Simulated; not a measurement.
# Bi: response to strain, part 2 of 2

Bi is deformed so: zz strain of +3 %. What stress and forces result, by LAPW, PAW and all-electron datasets made for the crystal?

DFT PBEsol; a database cell (COD). «Crystal datasets» are all-electron PAW datasets made for this crystal. Earlier steps stand in the parts before.

## 4. PAW on the default files

Contents of input.yaml:

```yaml
crystal:
  lattice:
    - [3.33628, -3.0554, 0.0]
    - [3.33628, 3.0554, 0.0]
    - [-1.15098, 0.0, 3.1856973]
  atoms:
    - { symbol: Bi, position: [0.2518, 0.2518, 0.149] }
    - { symbol: Bi, position: [0.7482, 0.7482, 0.851] }
kpoints:
  mp_grid: { grid: [8, 8, 11] }
scf:
  occupations: { method: fermi_dirac, width: 0.05 }
hamiltonian:
  xc: pbesol
  pseudopotentials: { kind: paw }
output:
  forces: true
  stress: true
  eigenvalues: true
  efg: { contact_densities: true }
```

Launch:

```
$ dft run input.yaml --threads 1 --pin off --max-ram 3072MiB --backend cpu --events-out ev --progress --plain --runs-dir out
```

Output:

```text
Bi: output.efg is read without spin–orbit coupling, which moves field gradients at and beside such atoms by some per cent and up to a factor of two; PAW files take it under magnetization.noncollinear and magnetization.spin_orbit
Engine: dft
Pseudopotentials: kind: paw
Pseudopotential: Bi, paw, valence charge 15, recommended cutoff 420 eV (normal)
Functional definition: PBEsol
  exchange = pbesol_x
  correlation = pbesol_c
Crystal: 2 atoms, lattice volume = 64.948 Å³
Basis set: ecut = 420 eV, 1285 PW (Γ), exchange–correlation on 64×64×48 points (8 copies of the dense FFT grid, shifted against one another)
Bands: 19, of which v1, the nominal top of the filled ones, is band 15 counted from 1 (14 counted from 0)
Symmetry: 4 space group operations
Space group: C2/m (ITA 12), of the structure as read, at distance tolerance 4.0e-5 Å
k-points: 201 of 704
Non-local potential: Bi, projectors of the file, l = 0: 2, l = 1: 2, l = 2: 2, l = 3: 2
PAW form: soft (Blöchl's): semilocal exchange-correlation on the pseudo side does not see the compensation charge
PAW frozen core: Bi, regenerated for the run's functional, and the local potential with it (the file was generated under x = pbe(κ = 0.804, μ = 0.2195149727645171), c = pbe(β = 0.06672455060314922))
PAW one-centre angular grid: Bi, 590 points (default); XC on 64 Gauss nodes
Initial density: superposition of atomic densities (neutral atoms: chi_scale 0, normalization atom), corrected by the library's trained network
Initial wavefunctions: pseudopotential atomic-orbital guess
Functional: x = pbesol(κ = 0.804, μ = 0.12345679012345678), c = pbesol(β = 0.046)
SCF iter   1: F=—  HF=-24483.950841 eV  |F-HF|=—  |Δ(HF+E_count)|=         —  Δρ=1.51e-3  dr2=1.42e-3  ethr=1.77e-3  ⟨swp⟩=6.3  Hψ=18361  notcnv=0
preconditioner: auto → Kerker (q_TF=auto, 2.399 Å⁻¹)  [metal: Δε(μ)=0.027 eV  Ē_g=20.391 eV  σ=0.050 eV  W_gap=0.13  n_scr=16 (ndim 8)  ℏωp=25.2 eV  f_vac=0.000  D(μ)=0.97/eV (n_scr^D=4)]
SCF iter   2: F=—  HF=-24483.949316 eV  |F-HF|=—  |Δ(HF+E_count)|=   1.52e-3  Δρ=1.03e-3  dr2=7.03e-4  ethr=4.74e-6  ⟨swp⟩=2.5  Hψ=8253  notcnv=0
SCF iter   3: F=—  HF=-24483.949194 eV  |F-HF|=—  |Δ(HF+E_count)|=   1.22e-4  Δρ=6.00e-4  dr2=1.48e-4  ethr=2.34e-6  ⟨swp⟩=2.0  Hψ=6817  notcnv=0
SCF iter   4: F=—  HF=-24483.949128 eV  |F-HF|=—  |Δ(HF+E_count)|=   6.58e-5  Δρ=2.65e-4  dr2=3.12e-5  ethr=4.93e-7  ⟨swp⟩=2.8  Hψ=7074  notcnv=0
SCF iter   5: F=—  HF=-24483.949113 eV  |F-HF|=—  |Δ(HF+E_count)|=   1.55e-5  Δρ=5.19e-5  dr2=1.46e-6  ethr=1.04e-7  ⟨swp⟩=2.0  Hψ=6244  notcnv=0
SCF iter   6: F=-24483.949112 eV  HF=-24483.949112 eV  |F-HF|=3.00e-9  |Δ(HF+E_count)|=   4.19e-7  Δρ=6.97e-6  dr2=2.95e-8  ethr=3.33e-10  ⟨swp⟩=4.8  Hψ=20341  notcnv=0
SCF 1 converged in 6 iterations: F = -24483.949112 eV  dr2 = 2.95e-8
SCF converged after 6 iterations
Free energy (F): -24483.949112 eV
Harris-Foulkes:  -24483.949112 eV  (|F-HF|=3.00e-9)
Internal energy: -24483.940876 eV  (E = F + TS)
E sigma→0 (E₀):  -24483.944994 eV
Entropy (-TS):   -0.008236 eV (-4.118 meV/atom)
Fermi energy:    10.774455 eV
--- Per-component energies (eV) ---
  E_band       = -187.550547
  E_kinetic    = 605.244354
  E_local      = -2925.478012  (includes V_loc(G=0)·N_el)
  E_nonlocal   = 1123.393971
  E_hartree    = 936.050776
  E_xc         = -300.646329
  E_vxc        = -288.425747  (∫ρ·V_xc dr)
  E_paw        = -21018.933749  (= ΣΔE_a)
  E_vpaw       = -574.391723  (= ΣTr[D̂ρ^β])
  E_aug_tail   = -0.000925  (compensation charges beyond the density's cutoff)
  E_ewald      = -2903.750466
  E_core_change = 0.179504  (= ΣΔE_core)
  E_smearing   = -0.008236  (= −TS)
  E_closure    = -0.000000  (closes the sum)
  Σ components = -24483.949112   (vs F -24483.949112, Δ=0.00e0)
--- Forces (eV/Å), atoms counted from 1 ---
  atom   1  Bi    -0.06759792    -0.00000000    -0.06200424
  atom   2  Bi     0.06759792     0.00000000     0.06200424
  max |Σ_I F_I| component: 0.00e0 eV/Å
--- Stress (GPa, compression-positive) ---
        0.692968       0.000000       0.301972
        0.000000      -0.824169       0.000000
        0.301972       0.000000      -1.394868
  P = ⅓ Tr σ = -0.5087 GPa (-5.087 kbar)
--- PAW observables at the nuclei: V_zz in 10²¹ V/m², potentials from the cell's mean, atoms counted from 1 ---
  atom   1  Bi V_zz =   -13.070228   η = 0.1762   by run symmetry: allowed
            electrostatic potential = -17832.128924 V   contact ρ = 17883936.374140 e/Å³
  atom   2  Bi V_zz =   -13.070228   η = 0.1762   by run symmetry: allowed
            electrostatic potential = -17832.128924 V   contact ρ = 17883936.374140 e/Å³
--- Band table (eV; the first three rows and the last of 201) ---
  k-point 0: bands = ["-12.1499", "-12.0693", "-12.0364", "-12.0280", "-11.9408", "-11.9010", "-11.8862", "-11.8823", "-11.8351", "-11.7334", "-2.5659", "1.9278", "7.7129", "7.9402", "13.5801", "14.3340", "14.3782", "14.8752", "14.8784"]
  k-point 1: bands = ["-12.1455", "-12.0564", "-12.0332", "-12.0105", "-11.9447", "-11.9069", "-11.8927", "-11.8862", "-11.8367", "-11.7366", "-2.4536", "1.9491", "7.7914", "8.1110", "12.7613", "13.7244", "14.1734", "14.4909", "14.8445"]
  k-point 2: bands = ["-12.1335", "-12.0246", "-12.0217", "-11.9650", "-11.9547", "-11.9238", "-11.9101", "-11.8938", "-11.8414", "-11.7457", "-2.1223", "2.0032", "8.0196", "8.5850", "10.7148", "12.6783", "14.0915", "14.1258", "14.6391"]
  k-point 200: bands = ["-12.0464", "-11.9959", "-11.9835", "-11.9764", "-11.9645", "-11.9353", "-11.8945", "-11.8863", "-11.8148", "-11.7936", "0.5023", "1.3791", "6.9165", "8.1026", "8.1028", "9.7616", "11.7576", "12.4575", "17.7244"]
```

Run time: 14 s. Hardware: 1 thread of Arm Neoverse V1, shared host; peak memory 0.5 GiB.

Read from it: pressure -0.51 GPa; no gap; largest force 0.092 eV/Å; Vzz Bi1 -13.07 (η = 0.18) (10²¹ V/m²).

## 5. All-electron PAW on datasets made for the crystal

Changes to input.yaml since step 4:

```diff
@@ -14,3 +14,3 @@
   xc: pbesol
-  pseudopotentials: { kind: paw }
+  pseudopotentials: { kind: all_electron, datasets: crystal }
 output:
```

Launch:

```
$ dft run input.yaml --threads 1 --pin off --max-ram 3072MiB --backend cpu --events-out ev --progress --plain --runs-dir out
```

Output:

```text
hamiltonian.pseudopotentials.datasets: crystal makes datasets for this crystal and solves the spheres of its atoms anew in each pass: cutoff 260.0 eV, the density's 1040.0 eV; for an error of 0.50 meV an atom under PBE, 1.0 meV for the cell; an energy difference from a run of another recipe may be off by several times the error for the cell, under r2SCAN by more, where some 0.1 meV an atom stays at smaller errors; Bi in spheres of 1.376 Å, 15 of its electrons in bands
Bi: output.efg is read without spin–orbit coupling, which moves field gradients at and beside such atoms by some per cent and up to a factor of two; PAW files take it under magnetization.noncollinear and magnetization.spin_orbit
Engine: dft
Pseudopotentials: kind: all_electron
Pseudopotential: Bi, paw, valence charge 15, recommended cutoff 260 eV (normal), Koelling and Harmon's equation, gaussian nucleus
Functional definition: PBEsol
  exchange = pbesol_x
  correlation = pbesol_c
Crystal: 2 atoms, lattice volume = 64.948 Å³
Basis set: ecut = 260 eV, 615 PW (Γ), exchange–correlation on 48×48×36 points (8 copies of the dense FFT grid, shifted against one another)
Bands: 19, of which v1, the nominal top of the filled ones, is band 15 counted from 1 (14 counted from 0)
Symmetry: 4 space group operations
Space group: C2/m (ITA 12), of the structure as read, at distance tolerance 4.0e-5 Å
k-points: 201 of 704
Non-local potential: Bi, projectors of the file, l = 0: 1, l = 1: 1, l = 2: 2
PAW form: soft (Blöchl's): semilocal exchange-correlation on the pseudo side does not see the compensation charge
PAW one-centre angular grid: Bi, 590 points (default); XC on its mesh's 1809 points in the sphere
Initial density: superposition of atomic densities (neutral atoms: chi_scale 0, normalization atom)
Initial wavefunctions: pseudopotential atomic-orbital guess
Functional: x = pbesol(κ = 0.804, μ = 0.12345679012345678), c = pbesol(β = 0.046)
iter 1 solved again at ethr=1.89e-4 eV; its pass at ethr=1.00e-1 eV (dr2=5.68e-2 eV) is discarded
SCF iter   1: F=—  HF=-1171102.895353 eV  |F-HF|=—  |Δ(HF+E_count)|=         —  Δρ=9.05e-3  dr2=5.49e-2  ethr=1.89e-4  ⟨swp⟩=5.8  Hψ=22160  notcnv=0
preconditioner: auto → Kerker (q_TF=auto, 2.399 Å⁻¹)  [metal: Δε(μ)=0.025 eV  Ē_g=20.238 eV  σ=0.050 eV  W_gap=0.12  n_scr=16 (ndim 8)  ℏωp=25.2 eV  f_vac=0.000  D(μ)=0.97/eV (n_scr^D=4)]
SCF iter   2: F=—  HF=-1171102.881811 eV  |F-HF|=—  |Δ(HF+E_count)|=   1.35e-2  Δρ=6.09e-3  dr2=2.52e-2  ethr=1.83e-4  ⟨swp⟩=2.3  Hψ=7037  notcnv=0  defer=30
iter 3 solved again at ethr=3.63e-6 eV; its pass at ethr=8.40e-5 eV (dr2=1.09e-3 eV) is discarded
SCF iter   3: F=—  HF=-1171102.872491 eV  |F-HF|=—  |Δ(HF+E_count)|=   9.32e-3  Δρ=1.22e-3  dr2=1.04e-3  ethr=3.63e-6  ⟨swp⟩=2.0  Hψ=16569  notcnv=0  defer=3
SCF iter   4: F=—  HF=-1171102.872234 eV  |F-HF|=—  |Δ(HF+E_count)|=   2.57e-4  Δρ=6.14e-4  dr2=2.60e-4  ethr=3.48e-6  ⟨swp⟩=2.0  Hψ=6886  notcnv=0  defer=1
SCF iter   5: F=—  HF=-1171102.872232 eV  |F-HF|=—  |Δ(HF+E_count)|=   2.01e-6  Δρ=6.71e-5  dr2=2.52e-6  ethr=8.65e-7  ⟨swp⟩=3.0  Hψ=8898  notcnv=0  defer=1
SCF iter   6: F=—  HF=-1171102.872232 eV  |F-HF|=—  |Δ(HF+E_count)|=   4.56e-7  Δρ=3.11e-5  dr2=5.86e-7  ethr=8.41e-9  ⟨swp⟩=3.0  Hψ=7712  notcnv=0
SCF iter   7: F=-1171102.872231 eV  HF=-1171102.872232 eV  |F-HF|=4.63e-8  |Δ(HF+E_count)|=   5.91e-8  Δρ=8.40e-6  dr2=5.91e-8  ethr=1.95e-9  ⟨swp⟩=3.0  Hψ=7499  notcnv=0
SCF 1 converged in 7 iterations: F = -1171102.872231 eV  dr2 = 5.91e-8
  Residual-converged pass: ⟨swp⟩=3.4  Hψ=9947  notcnv=0  max |occ|·‖R‖ = 5.3e-6 eV (tolerance 5.3e-6 eV)  dr2=5.79e-8  dr2_onsite=5.56e-8  max |Δocc| = 9.2e-10
SCF converged after 7 iterations
Free energy (F): -1171102.872231 eV
Harris-Foulkes:  -1171102.872231 eV  (|F-HF|=4.63e-8)
Internal energy: -1171102.863997 eV  (E = F + TS)
E sigma→0 (E₀):  -1171102.868114 eV
Entropy (-TS):   -0.008235 eV (-4.117 meV/atom)
Past the cutoff: the bands carry plane waves up to 1.75 times it, of which those up to 1.5 times it add -0.000315 eV an atom, each by itself; the spheres take 0.000696 eV an atom off the energy for waves past 1.75 times it
By the cutoff:   a pressure is off by up to 0.008 GPa (1.2 times the spheres' own share and the shells' term, over an atom's volume, and 0.004 GPa: a bound that held against runs at twice the plane waves)
Past the cutoffs: a stress includes 0.0005 GPa for waves and charges beyond them, in addition to the slope of what the spheres take
In the spheres:  the bands' charges fall short by 6.9e-7 e at most (sound up to 1e-3)
Fermi energy:    14.722922 eV
--- Per-component energies (eV) ---
  The terms above E_closure are by the made datasets' own strengths, without shells solved beside the bands.
--- Forces (eV/Å), atoms counted from 1 ---
  atom   1  Bi    -0.06731803    -0.00000000    -0.06164079
  atom   2  Bi     0.06731803     0.00000000     0.06164079
  max |Σ_I F_I| component: 0.00e0 eV/Å
--- Stress (GPa, compression-positive) ---
        0.713315       0.000000       0.304450
        0.000000      -0.803292       0.000000
        0.304450       0.000000      -1.376748
  P = ⅓ Tr σ = -0.4889 GPa (-4.889 kbar)
--- PAW observables at the nuclei: V_zz in 10²¹ V/m², potentials from the cell's mean, atoms counted from 1 ---
  atom   1  Bi V_zz =   -13.110719   η = 0.1752   by run symmetry: allowed
            electrostatic potential = -17828.899978 V   contact ρ = 17871090.998687 e/Å³
  atom   2  Bi V_zz =   -13.110719   η = 0.1752   by run symmetry: allowed
            electrostatic potential = -17828.899978 V   contact ρ = 17871090.998687 e/Å³
--- Band table (eV; the first three rows and the last of 201) ---
  k-point 0: bands = ["-8.2093", "-8.1273", "-8.0955", "-8.0859", "-7.9981", "-7.9606", "-7.9436", "-7.9419", "-7.8946", "-7.7933", "1.3831", "5.8776", "11.6616", "11.8877", "17.5294", "18.2815", "18.3264"]
  k-point 1: bands = ["-8.2049", "-8.1144", "-8.0924", "-8.0685", "-8.0020", "-7.9666", "-7.9501", "-7.9459", "-7.8961", "-7.7965", "1.4954", "5.8989", "11.7400", "12.0585", "16.7099", "17.6736", "18.1211"]
  k-point 2: bands = ["-8.1928", "-8.0838", "-8.0798", "-8.0232", "-8.0120", "-7.9833", "-7.9675", "-7.9534", "-7.9008", "-7.8057", "1.8268", "5.9529", "11.9683", "12.5326", "14.6636", "16.6267", "18.0392"]
  k-point 200: bands = ["-8.1048", "-8.0530", "-8.0433", "-8.0362", "-8.0219", "-7.9947", "-7.9538", "-7.9460", "-7.8724", "-7.8533", "4.4519", "5.3287", "10.8648", "12.0511", "12.0516", "13.7097", "15.7069"]
```

It took 24 s on 1 thread of Arm Neoverse V1, shared host; peak memory 0.65 GiB.

Read from it: pressure -0.49 GPa; no gap; largest force 0.091 eV/Å; Vzz Bi1 -13.11 (η = 0.18) (10²¹ V/m²).

## 6. Stress and forces compared

Stress (GPa, compression positive):

```
          method    xx     yy     zz    yz    xz    xy
            LAPW  0.71  -0.80  -1.38  0.00  0.30  0.00
             PAW  0.69  -0.82  -1.39  0.00  0.30  0.00
crystal datasets  0.71  -0.80  -1.38  0.00  0.30  0.00
```

Forces (eV/Å):

```
atom  LAPW x  LAPW y  LAPW z   PAW x  PAW y   PAW z  crystal datasets x  crystal datasets y  crystal datasets z
 Bi1  -0.067   0.000  -0.062  -0.068  0.000  -0.062              -0.067               0.000              -0.062
 Bi2   0.067   0.000   0.062   0.068  0.000   0.062               0.067               0.000               0.062
```

```
          method  pressure (GPa)  largest force (eV/Å)  Vzz Bi1 (10²¹ V/m²)  SCF cycles, all passes
            LAPW           -0.49                 0.091                    –                       7
             PAW           -0.51                 0.092               -13.07                       6
crystal datasets           -0.49                 0.091               -13.11                       7
```

## 7. What came out

This closing draws on all 2 parts.

| quantity | value |
| --- | --- |
| pressure | LAPW -0.49, PAW -0.51, crystal datasets -0.49 GPa |
| largest shear or deviatoric stress (LAPW) | 1.20 GPa |

In words: The largest part of the stress beyond the pressure is 1.20 GPa in size, in the xx component; the atoms are carried along and not relaxed. No run of the undeformed cell stands beside it, so the pressure holds what the given cell had before the change. PAW: stress within 0.02 GPa of LAPW, forces within 1 meV/Å. Crystal datasets: stress within 0.01 GPa of LAPW, forces within 1 meV/Å. Spin-orbit coupling is left out, though the cell holds Bi; in elements this heavy it can shift bands and gaps by tenths of an eV.
